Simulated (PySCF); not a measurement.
# USVWN5/def2-TZVPP (core potential) run of SrF (SMILES [F][Sr])

What is the vertical ionisation energy of SrF at USVWN5/def2-TZVPP (core potential)? 

The calculation is run with PySCF 2.14.0.

8 further runs of the same task are left out: 3 that didn't finish, 5 set aside as unsound or not needed.

### 1 The system as given

The species is SrF (2 atoms), meant as a doublet with charge 0. SMILES: `[F][Sr]`. Geometry: relaxed at PBE0-D4/def2-TZVP.

Bond lengths: F1–Sr2 2.082 Å.

### 2 The energy at USVWN5/def2-TZVPP (core potential)

input.py reads:

```python
from pyscf import gto, dft

mol = gto.Mole()
mol.atom = '''
F      0.000000     0.000000    -0.069330
Sr     0.000000     0.000000     2.012350
'''
mol.spin = 1
mol.max_memory = 1860
mol.basis = 'def2-tzvpp'
mol.verbose = 3
mol.ecp = {'Sr': 'def2-svp'}
mol.build()

calc0 = dft.UKS(mol)
calc0.xc = 'svwn'
calc0.conv_tol = 1e-10
calc0.grids.level = 5
calc0.kernel()
if not calc0.converged:
    calc0 = calc0.newton().run(calc0.mo_coeff, calc0.mo_occ)

e_final = calc0.e_tot
print('E(%s) = %.9f' % ('SVWN5', e_final))
```

Run with:

```bash
$ OMP_NUM_THREADS=1 python input.py
```

Log:

```text
converged SCF energy = -129.922037254576  <S^2> = 0.75035594  2S+1 = 2.0003559
E(SVWN5) = -129.922037255
```

It took 4.8 s on 1 thread of Arm Neoverse V2, shared host; peak memory 0.22 GiB.

### 3 The singlet cation

job.py reads:

```python
from pyscf import gto, dft

system = gto.M(
    atom='''
F      0.000000     0.000000    -0.069330
Sr     0.000000     0.000000     2.012350
''',
    charge=1,
    verbose=4,
    spin=0,
    ecp={'Sr': 'def2-svp'},
    basis='def2-tzvpp',
    max_memory=1860,
)

mf = dft.RKS(system)
mf.xc = 'svwn'
mf.conv_tol = 1e-10
mf.grids.level = 5
mf.kernel()
if not mf.converged:
    mf = mf.newton().run(mf.mo_coeff, mf.mo_occ)

e_final = mf.e_tot
print('Final energy', e_final)
```

Run with:

```bash
$ OMP_NUM_THREADS=1 python job.py
```

Log:

```text
PySCF version 2.14.0

[INPUT] num. atoms = 2
[INPUT] num. electrons = 18
[INPUT] charge = 1
[INPUT] spin (= nelec alpha-beta = 2S) = 0
[INPUT] symmetry False subgroup None
[INPUT] Mole.unit = angstrom
[INPUT] Symbol           X                Y                Z      unit          X                Y                Z       unit  Magmom
[INPUT]  1 F      0.000000000000   0.000000000000  -0.069330000000 AA    0.000000000000   0.000000000000  -0.131014712216 Bohr   0.0
[INPUT]  2 Sr     0.000000000000   0.000000000000   2.012350000000 AA    0.000000000000   0.000000000000   3.802790366769 Bohr   0.0

nuclear repulsion = 22.8786119782099
number of shells = 25
number of NR pGTOs = 106
number of NR cGTOs = 71
basis = def2-tzvpp
ecp = {'Sr': 'def2-svp'}

******** <class 'pyscf.dft.rks.RKS'> ********
method = RKS
initial guess = minao
damping factor = 0
level_shift factor = 0
DIIS = <class 'pyscf.scf.diis.CDIIS'>
diis_start_cycle = 1
diis_space = 8
diis_damp = 0
SCF conv_tol = 1e-10
SCF conv_tol_grad = None
SCF max_cycles = 50
direct_scf = True
direct_scf_tol = 1e-13
XC library pyscf.dft.libxc version 7.0.0
    S. Lehtola, C. Steigemann, M. J.T. Oliveira, and M. A.L. Marques.,  SoftwareX 7, 1–5 (2018)
XC functionals = svwn
    P. A. M. Dirac.,  Math. Proc. Cambridge Philos. Soc. 26, 376 (1930)
    F. Bloch.,  Z. Phys. 57, 545 (1929)
    S. H. Vosko, L. Wilk, and M. Nusair.,  Can. J. Phys. 58, 1200 (1980)
radial grids:
    Treutler-Ahlrichs [JCP 102, 346 (1995); DOI:10.1063/1.469408] (M4) radial grids

becke partition: Becke, JCP 88, 2547 (1988); DOI:10.1063/1.454033
pruning grids: <function nwchem_prune>
grids dens level: 5
symmetrized grids: False
atomic radii adjust function: <function treutler_atomic_radii_adjust>
small_rho_cutoff = 0
Set gradient conv threshold to 1e-05
Initial guess from minao.
tot grids = 91208
init E= -128.222200095863
  HOMO = -0.6089878549843  LUMO = -0.270522551703434  gap/eV = 9.21011
cycle= 1 E= -129.599206906221  delta_E= -1.38  |g|= 0.769  |ddm|= 2.64
  HOMO = -0.265715046308661  LUMO = -0.258220090127116  gap/eV = 0.20395
cycle= 2 E= -125.058660935828  delta_E= 4.54  |g|= 4.48  |ddm|= 3.47
  HOMO = -0.450882748471585  LUMO = -0.260357401307797  gap/eV = 5.18446
cycle= 3 E= -129.701691715098  delta_E= -4.64  |g|= 0.289  |ddm|=  3.3
  HOMO = -0.446573626789913  LUMO = -0.282531672308775  gap/eV = 4.46381
cycle= 4 E= -129.709005169636  delta_E= -0.00731  |g|= 0.142  |ddm|= 0.249
  HOMO = -0.455899019672219  LUMO = -0.279023730540985  gap/eV = 4.81302
cycle= 5 E= -129.712842285658  delta_E= -0.00384  |g|= 0.0433  |ddm|= 0.0654
  HOMO = -0.463301917176994  LUMO = -0.279742486989974  gap/eV = 4.99491
cycle= 6 E= -129.71321810239  delta_E= -0.000376  |g|= 0.00734  |ddm|= 0.0275
  HOMO = -0.463894198942304  LUMO = -0.279765216512086  gap/eV = 5.01040
cycle= 7 E= -129.713226695505  delta_E= -8.59e-06  |g|= 0.00128  |ddm|= 0.00297
  HOMO = -0.464035434196989  LUMO = -0.279737810955687  gap/eV = 5.01499
cycle= 8 E= -129.713227000871  delta_E= -3.05e-07  |g|= 8.67e-05  |ddm|= 0.000771
  HOMO = -0.464021144619461  LUMO = -0.279734420220553  gap/eV = 5.01470
cycle= 9 E= -129.713227002286  delta_E= -1.42e-09  |g|= 8.82e-06  |ddm|= 4.7e-05
  HOMO = -0.464019640668411  LUMO = -0.279734259117671  gap/eV = 5.01466
cycle= 10 E= -129.713227002302  delta_E= -1.57e-11  |g|= 5.79e-07  |ddm|= 5.28e-06
  HOMO = -0.464019891955203  LUMO = -0.279734226513828  gap/eV = 5.01467
Extra cycle  E= -129.713227002301  delta_E= 2.84e-13  |g|= 1.74e-06  |ddm|= 1.15e-06
converged SCF energy = -129.713227002301
Final energy -129.71322700230138
```

It took 2.8 s on 1 thread of Arm Neoverse V2, shared host; peak memory 0.22 GiB.

### 4 What came out

At USVWN5/def2-TZVPP (core potential):

| quantity | value |
| --- | --- |
| doublet SrF: total energy | -129.92204 Eh |
| doublet SrF: dipole moment | 3.70 D |
| doublet SrF: HOMO energy (highest over α and β) | -3.50 eV |
| doublet SrF: LUMO energy (lowest over α and β) | -2.81 eV |
| doublet SrF: ⟨S²⟩ | 0.750 |
| singlet cation: total energy | -129.71323 Eh |
| singlet cation: HOMO energy | -12.63 eV |
| singlet cation: LUMO energy | -7.61 eV |
| singlet cation: HOMO–LUMO gap | 5.01 eV |
| vertical ionisation energy (to the singlet cation) | 5.682 eV |

What this shows: The vertical ionisation energy comes to 5.68 eV (548 kJ/mol). 
